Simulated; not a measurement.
# LiFeAs (P4/nmm): the volume at zero pressure, part 2 of 4

Where does the pressure of LiFeAs (P4/nmm) vanish?

DFT r²SCAN, scalar-relativistic, plane waves, PAW. Earlier steps stand in the parts before.

## Step 3: Another level, run 2

Input file input.yaml:

```yaml
crystal:
  lattice:
    - [3.7734811529, 0.0, 0.0]
    - [0.0, 3.7734811529, 0.0]
    - [0.0, 0.0, 6.1270601785]
  atoms:
    - { symbol: Li, position: [0.5, 0.0, 0.6665541139] }
    - { symbol: Li, position: [0.0, 0.5, 0.3334458861] }
    - { symbol: Fe, position: [0.0, 0.0, 0.0], spin: 2.5 }
    - { symbol: Fe, position: [0.5, 0.5, 0.0], spin: 2.5 }
    - { symbol: As, position: [0.5, 0.0, 0.2255255459] }
    - { symbol: As, position: [0.0, 0.5, 0.7744744541] }
basis:
  ecutwfc: 500
  ecutrho_ratio: 4
kpoints:
  mp_grid: { grid: [10, 10, 8] }
hamiltonian:
  xc: r2scan
scf:
  occupations: { method: gaussian, width: 0.05 }
output:
  forces: true
  stress: true
  eigenvalues: true
  populations: true
magnetization:
  spin_polarized: true
relax:
  f_tol: 0.02
  max_steps: 40
  cell: { stress_tol: 0.2, fix: [volume] }
```

The run is started by

```bash
$ dft run input.yaml --threads 2 --pin off --max-ram 5120MiB --backend cpu --events-out ev --progress --plain --runs-dir out
```

The program printed:

```text
Warning: RAYON_NUM_THREADS=2 ignored (pool sized by the plan → 2); use --threads N
Engine: dft, aarch64-unknown-linux-gnu
Pseudopotentials: kind: paw
Pseudopotential: Li, paw, valence charge 3, recommended cutoff 500 eV (meta_gga), Li.paw
Pseudopotential: Fe, paw, valence charge 16, recommended cutoff 500 eV (meta_gga), Fe.paw
Pseudopotential: As, paw, valence charge 15, recommended cutoff 500 eV (meta_gga), As.paw
Functional definition: r2SCAN
  parameter k0 = 0.174
  parameter k1 = 0.065
  parameter a1 = 4.9479
  exchange = r2scan_x(k0 = k0, k1 = k1, a1 = a1)
  correlation = r2scan_c
Crystal: 6 atoms, lattice volume = 87.244 Å³
Basis set: ecut = 500 eV, 2199 PW (Γ), exchange–correlation on 120×120×180 points (64 copies of the dense FFT grid, shifted against one another)
Bands: 44, of which v1, the nominal top of the filled ones, is band 34 counted from 1 (33 counted from 0)
Symmetry: 16 space group operations
Space group: P4/nmm (ITA 129), of the structure as read, at distance tolerance 4.4e-5 Å
Magnetic group: BNS 129.411 (UNI 1071), of the structure as read, at distance tolerance 4.4e-5 Å
k-points: 105 of 800
Non-local potential: Li, projectors of the file, l = 0: 3, l = 1: 2, l = 2: 1
Non-local potential: Fe, projectors of the file, l = 0: 3, l = 1: 2, l = 2: 3, l = 3: 1
Non-local potential: As, projectors of the file, l = 0: 2, l = 1: 2, l = 2: 3, l = 3: 1
PAW form: soft (Blöchl's): semilocal exchange-correlation on the pseudo side does not see the compensation charge
PAW frozen core: Fe, regenerated for the run's functional (the file was generated under x = pbe(κ = 0.804, μ = 0.2195149727645171), c = pbe(β = 0.06672455060314922))
PAW frozen core: As, regenerated for the run's functional (the file was generated under x = pbe(κ = 0.804, μ = 0.2195149727645171), c = pbe(β = 0.06672455060314922))
PAW one-centre angular grid: Li, 302 points (default); XC on 327 of its mesh's 2665 points in the sphere
PAW one-centre angular grid: Fe, 590 points (default); XC on 160 Gauss nodes
PAW one-centre angular grid: As, 590 points (default); XC on 160 Gauss nodes
Initial density: superposition of atomic densities (chi_scale 0.1, normalization cell, long waves kept (reshape's long-wave potential 0.04 eV rms))
Starting moments: Σ|m| = 5 μB on 2 of 6 sites
Initial wavefunctions: pseudopotential atomic-orbital guess
Functional: x = r2scan, c = r2scan; τ floored in thin density (d = 2e-4 eV/Å³)
SCF iter   1: F=—  HF=-19110.249890 eV  |F-HF|=—  |Δ(HF+E_count)|=         —  Δρ=4.20e-2 (↑4.20e-2 ↓2.34e-2)  dr2=5.23e0  dr2_τ=2.70e-2  dr2_m=2.82e-1  M=4.844 μB ∫|m|=5.164 μB  β_m=1.00  ethr=3.10e-3  ⟨swp⟩=6.1  Hψ=32801  notcnv=0  defer=13
Mixer restart at iter 1: flushing history
preconditioner: auto → Kerker (q_TF=auto, 2.617 Å⁻¹)  [metal: Δε(μ)=0.004 eV  Ē_g=8.644 eV  σ=0.050 eV  W_gap=0.05  n_scr=28 (ndim 8)  ℏωp=21.0 eV  f_vac=0.000  D(μ)=6.61/eV (n_scr^D=66)]
spin=Collinear: Kerker preconditioning applied to the charge; magnetization (m = ρ↑ − ρ↓) channel mixes plain (no charge-response kernel on spin).
SCF iter   2: F=—  HF=-19112.097918 eV  |F-HF|=—  |Δ(HF+E_count)|=    1.85e0  Δρ=2.07e-2 (↑1.78e-2 ↓2.07e-2)  dr2=3.15e0  dr2_τ=5.02e-3  dr2_m=6.43e-3  M=4.712 μB ∫|m|=5.195 μB  β_m=1.00  ethr=3.10e-3  ⟨swp⟩=2.4  Hψ=13527  notcnv=0  defer=862  κ⁻¹=1.0e0(r=1)
SCF iter   3: F=—  HF=-19113.416527 eV  |F-HF|=—  |Δ(HF+E_count)|=    1.32e0  Δρ=1.18e-2 (↑1.17e-2 ↓1.18e-2)  dr2=1.47e0  dr2_τ=1.45e-3  dr2_m=1.24e-2  M=4.502 μB ∫|m|=5.120 μB  β_m=1.00  ethr=3.10e-3  ⟨swp⟩=2.6  Hψ=12893  notcnv=0  defer=862  κ⁻¹=9.5e-2(r=2)
SCF iter   4: F=—  HF=-19112.778551 eV  |F-HF|=—  |Δ(HF+E_count)|=   6.38e-1  Δρ=9.58e-3 (↑8.21e-3 ↓9.58e-3)  dr2=3.80e-1  dr2_τ=3.28e-3  dr2_m=4.82e-3  M=4.295 μB ∫|m|=4.985 μB  β_m=1.00  ethr=2.16e-3  ⟨swp⟩=2.9  Hψ=17340  notcnv=0  defer=831  κ⁻¹=6.8e-3(r=3)
SCF iter   5: F=—  HF=-19113.147842 eV  |F-HF|=—  |Δ(HF+E_count)|=   3.69e-1  Δρ=6.80e-3 (↑6.80e-3 ↓4.05e-3)  dr2=1.03e-1  dr2_τ=8.06e-4  dr2_m=6.40e-3  M=4.318 μB ∫|m|=4.927 μB  β_m=1.00  ethr=5.59e-4  ⟨swp⟩=2.8  Hψ=18443  notcnv=0  defer=834  κ⁻¹=3.2e-3(r=4)
SCF iter   6: F=—  HF=-19113.364905 eV  |F-HF|=—  |Δ(HF+E_count)|=         —  Δρ=2.92e-3 (↑2.54e-3 ↓2.92e-3)  dr2=3.27e-2  dr2_τ=1.10e-4  dr2_m=1.21e-3  M=4.350 μB ∫|m|=4.946 μB  β_m=1.00  ethr=1.52e-4  ⟨swp⟩=2.6  Hψ=17809  notcnv=0  defer=834
Mixer restart at iter 6: flushing history
SCF iter   7: F=—  HF=-19113.369002 eV  |F-HF|=—  |Δ(HF+E_count)|=   4.10e-3  Δρ=2.48e-3 (↑2.14e-3 ↓2.48e-3)  dr2=2.80e-2  dr2_τ=7.47e-5  dr2_m=1.24e-4  M=4.350 μB ∫|m|=4.959 μB  β_m=1.00  ethr=4.81e-5  ⟨swp⟩=2.0  Hψ=11973  notcnv=0  defer=842  κ⁻¹=1.0e0(r=1)
SCF iter   8: F=—  HF=-19113.372031 eV  |F-HF|=—  |Δ(HF+E_count)|=   3.03e-3  Δρ=1.27e-3 (↑1.27e-3 ↓1.24e-3)  dr2=9.57e-3  dr2_τ=2.89e-5  dr2_m=5.91e-5  M=4.356 μB ∫|m|=4.978 μB  β_m=1.00  ethr=4.12e-5  ⟨swp⟩=2.2  Hψ=13601  notcnv=0  defer=848  κ⁻¹=1.9e-1(r=2)
SCF iter   9: F=—  HF=-19113.369572 eV  |F-HF|=—  |Δ(HF+E_count)|=   2.46e-3  Δρ=1.06e-3 (↑1.03e-3 ↓1.06e-3)  dr2=3.34e-3  dr2_τ=2.16e-5  dr2_m=7.53e-5  M=4.363 μB ∫|m|=4.991 μB  β_m=1.00  ethr=1.41e-5  ⟨swp⟩=2.0  Hψ=13449  notcnv=0  defer=848  κ⁻¹=3.7e-3(r=3)
SCF iter  10: F=—  HF=-19113.372602 eV  |F-HF|=—  |Δ(HF+E_count)|=   3.03e-3  Δρ=7.42e-4 (↑6.94e-4 ↓7.42e-4)  dr2=2.70e-3  dr2_τ=7.08e-6  dr2_m=5.15e-6  M=4.361 μB ∫|m|=4.985 μB  β_m=1.00  ethr=4.91e-6  ⟨swp⟩=2.5  Hψ=15561  notcnv=0  defer=848  κ⁻¹=1.5e-3(r=4)
SCF iter  11: F=—  HF=-19113.373175 eV  |F-HF|=—  |Δ(HF+E_count)|=   5.72e-4  Δρ=4.63e-4 (↑4.12e-4 ↓4.63e-4)  dr2=1.56e-3  dr2_τ=1.86e-6  dr2_m=8.49e-6  M=4.358 μB ∫|m|=4.982 μB  β_m=1.00  ethr=3.98e-6  ⟨swp⟩=1.1  Hψ=9265  notcnv=0  defer=848  κ⁻¹=6.0e-4(r=5)
SCF iter  12: F=—  HF=-19113.373089 eV  |F-HF|=—  |Δ(HF+E_count)|=   8.59e-5  Δρ=2.46e-4 (↑1.56e-4 ↓2.46e-4)  dr2=6.70e-5  dr2_τ=1.06e-6  dr2_m=2.02e-5  M=4.357 μB ∫|m|=4.983 μB  β_m=1.00  ethr=2.29e-6  ⟨swp⟩=2.0  Hψ=12138  notcnv=0  defer=848  κ⁻¹=2.3e-4(r=6)
SCF iter  13: F=—  HF=-19113.373076 eV  |F-HF|=—  |Δ(HF+E_count)|=   1.27e-5  Δρ=1.44e-4 (↑1.44e-4 ↓1.40e-4)  dr2=8.60e-5  dr2_τ=2.83e-7  dr2_m=4.37e-7  M=4.358 μB ∫|m|=4.983 μB  β_m=1.00  ethr=9.86e-8  ⟨swp⟩=2.0  Hψ=16409  notcnv=0  defer=848  κ⁻¹=1.7e-4(r=7)
SCF iter  14: F=—  HF=-19113.373113 eV  |F-HF|=—  |Δ(HF+E_count)|=   3.65e-5  Δρ=4.47e-5 (↑3.80e-5 ↓4.47e-5)  dr2=4.00e-6  dr2_τ=1.84e-8  dr2_m=3.65e-8  M=4.358 μB ∫|m|=4.983 μB  β_m=1.00  ethr=9.86e-8  ⟨swp⟩=2.0  Hψ=14071  notcnv=0  defer=848  κ⁻¹=2.0e-5(r=8)
SCF iter  15: F=—  HF=-19113.373113 eV  |F-HF|=—  |Δ(HF+E_count)|=   4.72e-8  Δρ=2.96e-5 (↑2.96e-5 ↓2.43e-5)  dr2=1.72e-6  dr2_τ=6.30e-9  dr2_m=3.91e-8  M=4.358 μB ∫|m|=4.983 μB  β_m=1.00  ethr=5.89e-9  ⟨swp⟩=2.0  Hψ=16179  notcnv=0  defer=848  κ⁻¹=1.5e-5(r=8)
SCF iter  16: F=—  HF=-19113.373116 eV  |F-HF|=—  |Δ(HF+E_count)|=   3.51e-6  Δρ=1.73e-5 (↑1.73e-5 ↓1.36e-5)  dr2=2.98e-7  dr2_τ=4.16e-9  dr2_m=2.62e-8  M=4.358 μB ∫|m|=4.983 μB  β_m=1.00  ethr=2.52e-9  ⟨swp⟩=2.0  Hψ=16415  notcnv=0  defer=848  κ⁻¹=4.5e-6(r=8)
SCF iter  17: F=—  HF=-19113.373115 eV  |F-HF|=—  |Δ(HF+E_count)|=   9.83e-7  Δρ=7.98e-6 (↑7.98e-6 ↓7.13e-6)  dr2=1.17e-7  dr2_τ=1.49e-9  dr2_m=1.28e-9  M=4.358 μB ∫|m|=4.983 μB  β_m=1.00  ethr=4.39e-10  ⟨swp⟩=2.0  Hψ=15487  notcnv=0  defer=848  κ⁻¹=1.2e-5(r=8)
SCF iter  18: F=—  HF=-19113.373116 eV  |F-HF|=—  |Δ(HF+E_count)|=   5.57e-7  Δρ=3.77e-6 (↑3.77e-6 ↓3.26e-6)  dr2=2.68e-8  dr2_τ=1.58e-10  dr2_m=3.28e-10  M=4.358 μB ∫|m|=4.983 μB  β_m=1.00  ethr=1.73e-10  ⟨swp⟩=2.0  Hψ=16396  notcnv=0  defer=848  κ⁻¹=5.5e-6(r=8)
SCF iter  19: F=-19113.373116 eV  HF=-19113.373116 eV  |F-HF|=8.24e-9  |Δ(HF+E_count)|=   1.15e-7  Δρ=4.38e-6 (↑3.48e-6 ↓4.38e-6)  dr2=4.43e-8  dr2_τ=1.92e-10  dr2_m=3.66e-10  M=4.358 μB ∫|m|=4.983 μB  ethr=3.95e-11  ⟨swp⟩=9.1  Hψ=40751  notcnv=0
SCF 1 converged in 19 iterations: F = -19113.373116 eV  dr2 = 4.43e-8
relax step   1: F+E_penalty+E_count = -19113.37311579 eV  Δ(F+E_penalty+E_count) = +0.000e0 eV  max|allowed force component| = 2.020e0 eV/Å  Δτ_max = 0.0000 Å  P = +6.197 GPa  Ω = 87.244 Å³  fix = [volume]  reactions: volume +6.197 GPa  (19 SCF iters, dr2 threshold 1.00e-7 eV, accepted)
[... 23 lines left out ...]
relax step   2: F+E_penalty+E_count = -19113.79125394 eV  Δ(F+E_penalty+E_count) = -4.181e-1 eV  max|allowed force component| = 1.033e0 eV/Å  Δτ_max = 0.1162 Å  P = +3.903 GPa  Ω = 87.244 Å³  energy of the carried Pulay correction = +2.647e-16 eV  fix = [volume]  reactions: volume +3.903 GPa  (15 SCF iters, dr2 threshold 6.00e-7 eV, accepted)
[... 20 lines left out ...]
relax step   3: F+E_penalty+E_count = -19113.86335788 eV  Δ(F+E_penalty+E_count) = -7.210e-2 eV  max|allowed force component| = 6.538e-1 eV/Å  Δτ_max = 0.1392 Å  P = +0.005 GPa  Ω = 87.244 Å³  energy of the carried Pulay correction = +1.324e-17 eV  fix = [volume]  reactions: volume +0.005 GPa  (14 SCF iters, dr2 threshold 6.00e-7 eV, accepted)
[... 15 lines left out ...]
relax step   4: F+E_penalty+E_count = -19113.91225115 eV  Δ(F+E_penalty+E_count) = -4.889e-2 eV  max|allowed force component| = 5.664e-2 eV/Å  Δτ_max = 0.0560 Å  P = +1.179 GPa  Ω = 87.244 Å³  energy of the carried Pulay correction = -6.618e-18 eV  fix = [volume]  reactions: volume +1.179 GPa  (11 SCF iters, dr2 threshold 6.00e-7 eV, accepted)
[... 13 lines left out ...]
relax step   5: F+E_penalty+E_count = -19113.91274302 eV  Δ(F+E_penalty+E_count) = -4.919e-4 eV  max|allowed force component| = 5.892e-3 eV/Å  Δτ_max = 0.0052 Å  P = +1.293 GPa  Ω = 87.244 Å³  energy of the carried Pulay correction = -1.985e-17 eV  fix = [volume]  reactions: volume +1.293 GPa  (10 SCF iters, dr2 threshold 2.00e-7 eV, accepted)
[... 17 lines left out ...]
relax step   6: F+E_penalty+E_count = -19113.91332639 eV  Δ(F+E_penalty+E_count) = -5.834e-4 eV  max|allowed force component| = 5.500e-3 eV/Å  Δτ_max = 0.0000 Å  P = +1.291 GPa  Ω = 87.244 Å³  fix = [volume]  reactions: volume +1.291 GPa  stress off target by 9.81e-2 GPa on what of the cell is left free  SCF on the basis re-selected at this cell (its energy is not comparable with the rows above)  (12 SCF iters)
basis re-selected at this cell: Δ(F+E_penalty+E_count) = -5.834e-4 eV, ΔP = -0.002 GPa vs the last step (what re-selecting the basis moved, of the pressure what is left beyond the Pulay correction that the steps carried, after the strain that the cell walked since its last selection, with what the two solves' SCF thresholds leave and, on support functions, any second-order correction that the steps lacked; it is no measure of the basis error at this ecutwfc). The dense FFT grid was sized anew with the basis: this SCF ran on 27×27×48 points, the steps before it on 30×30×45, so part of this shift can come from that change (see relax.cell in the input reference). This SCF's stress stands 9.81e-2 GPa from its target on what of the cell is left free (relax.cell.stress_tol is 2.00e-1 GPa) and its largest allowed force component is 5.50e-3 eV/Å (relax.f_tol is 2.00e-2 eV/Å): within both
SCF converged after 12 iterations
Stability not checked: this state was not tested for a lower state beside it, because the mixer in use, unlike msr1, does not test its closes by its own steps (another_mixer; see scf.mixing.algorithm and scf.lower_state_search)
Magnetization: 5.1865 μB (36.5932 up, 31.4068 down)
Absolute magnetization: 5.9212 μB (∫|ρ↑−ρ↓|, with the PAW one-centre terms)
Spin contamination: 0.3058 ħ² per cell (⟨S²⟩ above its minimum at these occupations)
Per-site moments (μB) at R_I (Å): [(-0.007997483779336506, 1.0818343093526146), (-0.007997483779337016, 1.081834309352615), (2.686834129841632, 1.0149655744755441), (2.686834129841632, 1.0149655744755441), (-0.06479073829714473, 1.0149655744755446), (-0.06479073829714413, 1.0149655744755441)]
Free energy (F): -19113.913326 eV
Harris-Foulkes:  -19113.913326 eV  (|F-HF|=1.82e-11)
Internal energy: -19113.909451 eV  (E = F + TS)
E sigma→0 (E₀):  -19113.911388 eV
Entropy (-TS):   -0.003876 eV (-0.646 meV/atom)
Fermi energy:    10.735035 eV
--- Per-component energies (eV) ---
  E_band       = -1316.338869
  E_kinetic    = 951.321490
  E_local      = -11074.404326  (includes V_loc(G=0)·N_el)
  E_nonlocal   = -956.806475
  E_hartree    = 5251.750493
  E_xc         = -396.789627
  E_vxc        = -536.153468  (∫ρ·V_xc dr)
  E_paw        = -6499.518419  (= ΣΔE_a)
  E_vpaw       = -238.664058  (= ΣTr[D̂ρ^β])
  E_aug_tail   = 0.000321  (compensation charges beyond the density's cutoff)
  E_vtau       = 34.866666  (kinetic-family band-sum trace: ∫τ·v_τ [+ j·A + Jᵃ·Aᵃ] dr)
  E_ewald      = -6385.969142
  E_core_change = -3.493765  (= ΣΔE_core)
  E_smearing   = -0.003876  (= −TS)
  E_closure    = -0.000000  (closes the sum)
  Σ components = -19113.913326   (vs F -19113.913326, Δ=0.00e0)
--- Forces (eV/Å), atoms counted from 1 ---
  atom   1  Li    -0.00000000     0.00000000    -0.00441308
  atom   2  Li     0.00000000     0.00000000     0.00441308
  atom   3  Fe     0.00000000     0.00000000     0.00000000
  atom   4  Fe    -0.00000000     0.00000000    -0.00000000
  atom   5  As     0.00000000     0.00000000    -0.00549951
  atom   6  As    -0.00000000     0.00000000     0.00549951
  max |Σ_I F_I| component: 0.00e0 eV/Å
--- Stress (GPa, compression-positive) ---
        1.241578      -0.000000      -0.000000
       -0.000000       1.241578      -0.000000
       -0.000000      -0.000000       1.388710
  P = ⅓ Tr σ = 1.2906 GPa (12.906 kbar)
--- Band table (eV; the first three rows and the last of 210) ---
  k-point 0 ↑: bands = ["-81.6487", "-81.6135", "-46.4145", "-46.4145", "-46.3501", "-46.3151", "-46.2643", "-46.2643", "-36.6232", "-36.6172", "-25.1894", "-25.1880", "-25.1795", "-25.1791", "-25.1608", "-25.1608", "-25.1605", "-25.1605", "-25.1444", "-25.1440", "-2.1143", "-0.8118", "4.4255", "5.4175", "6.2289", "6.2289", "6.5970", "7.5901", "7.9048", "7.9048", "8.0899", "8.5563", "9.6768", "9.6768", "9.8464", "10.9236", "12.6173", "12.6173", "14.2577", "15.7895", "16.0158", "16.7463", "16.9256", "16.9256"]
[... 3 lines left out ...]
--- Relaxed structure (5 steps of the walk, 5 accepted, 1 SCFs on fresh bases) ---
  F+E_penalty+E_count = -19113.91332639 eV   max|allowed force component| = 5.500e-3 eV/Å   (the final SCF, on the basis selected at the relaxed cell)
  cell:  # Å, volume = 87.2442 Å³
    - [3.6587319435323495, -6.144715310242314e-35, 0.0]
    - [-6.144715310242314e-35, 3.6587319435323495, 0.0]
    - [0.0, 0.0, 6.5174143427964895]
  atoms:
    - { symbol: Li, position: [0.5, 5.316515292150276e-36, 0.6548769979446162] }
    - { symbol: Li, position: [2.5253447637713814e-35, 0.5, 0.3451230020553838] }
    - { symbol: Fe, position: [-6.645644115187847e-36, -2.6582576460751387e-36, -3.7749990488945925e-19] }
    - { symbol: Fe, position: [0.5, 0.5, -3.7749990488945925e-19] }
    - { symbol: As, position: [0.5, 3.721560704505194e-36, 0.2524737608951985] }
    - { symbol: As, position: [-1.302546246576818e-35, 0.5, 0.7475262391048018] }
--- Löwdin populations: 6 sites ---
  site symbol       q [e]    m [muB]
     0     Li      2.3963    -0.0190
     1     Li      2.3963    -0.0190
     2     Fe     15.4282     2.7043
     3     Fe     15.4282     2.7043
     4     As     15.8632    -0.0377
     5     As     15.8632    -0.0377
  spilling = 0.009186 (of n_electrons = 68.000000)
```

It took 7.5 min on 2 threads of Arm Neoverse V2, shared host; peak memory 1.1 GiB.

How the relaxation went:

| step | energy from step 1 (meV/atom) | largest force component (eV/Å) | pressure (GPa) | volume (Å³/atom) |
| --- | --- | --- | --- | --- |
| 1 | 0.0 | 2.020 | 6.20 | 14.541 |
| 2 | -69.7 | 1.033 | 3.90 | 14.541 |
| 3 | -81.7 | 0.654 | 0.01 | 14.541 |
| 4 | -89.9 | 0.057 | 1.18 | 14.541 |
| 5 | -89.9 | 0.006 | 1.29 | 14.541 |
| 6 | -90.0 | 0.005 | 1.29 | 14.541 |

Step 1 is the start. Step 6 repeats the geometry before it on a plane-wave basis chosen anew for the final cell, which shifts the energy by -0.1 meV/atom.

Read off: volume 14.541 Å³/atom, pressure 1.29 GPa, no gap, moments in the atoms' spheres Fe 2.69; As -0.06 μB.

(Part 2 of 4 ends here.)
